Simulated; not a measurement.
La3TlC: convergence with k mesh

La3TlC:

```xyz
5
Lattice="5.2408 0.0000 0.0000 0.0000 5.2408 0.0000 0.0000 0.0000 5.2408" Properties=species:S:1:pos:R:3 pbc="T T T"
Tl    0.0222   -0.0023    0.0415
La    2.6628    2.6078    0.0336
La    0.0157    2.6601    2.6201
La    2.6038    0.0049    2.6271
C     2.5711    2.6241    2.6069
```

The cell comes from a database or a generator and needn't be the stable form of this composition.

The cell isn't the ideal one: atoms moved at random, drawn with an rms of 0.05 Å.

* Program: an electronic-structure code
* Task: convergence study
* Functional: r2SCAN
* Potentials or basis: built-in PAW
* Cutoff: 500 eV (not typed: the program's choice for these potentials)
* k mesh: 2 × 2 × 2
* Occupations: cold, width 0.1 eV
* Spin: no spin polarisation

These are the settings of the first run; the series varies k mesh, with any setting tied to it.

Hardware: 2 threads of Arm Neoverse V2, on a shared host.

| k mesh | energy less the tightest run, at zero smearing (meV/atom) | pressure (GPa) | largest force (eV/Å) | SCF cycles | CPU time (s) | peak memory (GiB) |
| --- | --- | --- | --- | --- | --- | --- |
| 2 × 2 × 2 | 83.57 | -1.45 | 0.888 | 11 | 14 | 0.7 |
| 3 × 3 × 3 | 1.99 | -0.12 | 0.641 | 9 | 23 | 0.62 |
| 4 × 4 × 4 | -3.34 | -0.06 | 0.194 | 9 | 49 | 0.66 |
| 5 × 5 × 5 | 0.68 | 0.08 | 0.155 | 9 | 76 | 0.73 |
| 6 × 6 × 6 | -1.18 | 0.09 | 0.152 | 9 | 130 | 0.89 |
| 7 × 7 × 7 | -0.12 | 0.15 | 0.151 | 9 | 210 | 1.1 |
| 8 × 8 × 8 | 0.00 | 0.19 | 0.157 | 9 | 280 | 1.4 |

Against the tightest run, the energy stays within 1 meV/atom from 7 × 7 × 7 on; the pressure stays within 0.1 GPa from 6 × 6 × 6 on. Not settled before the last step: the largest force (to 0.005 eV/Å). Meshes of other sizes hit other points, so gaps and Fermi surfaces needn't settle smoothly. The tightest run that finished is the yardstick and may itself not be fully converged.

Caveat, for the tightest run too: the magnetic or orbital state may not be the lowest; the PAW data sets come from PBE, with cores solved anew for the run's functional, which leaves a small shift of forces and pressure. The run has no spin-orbit coupling, so splittings on La, Tl are missing.
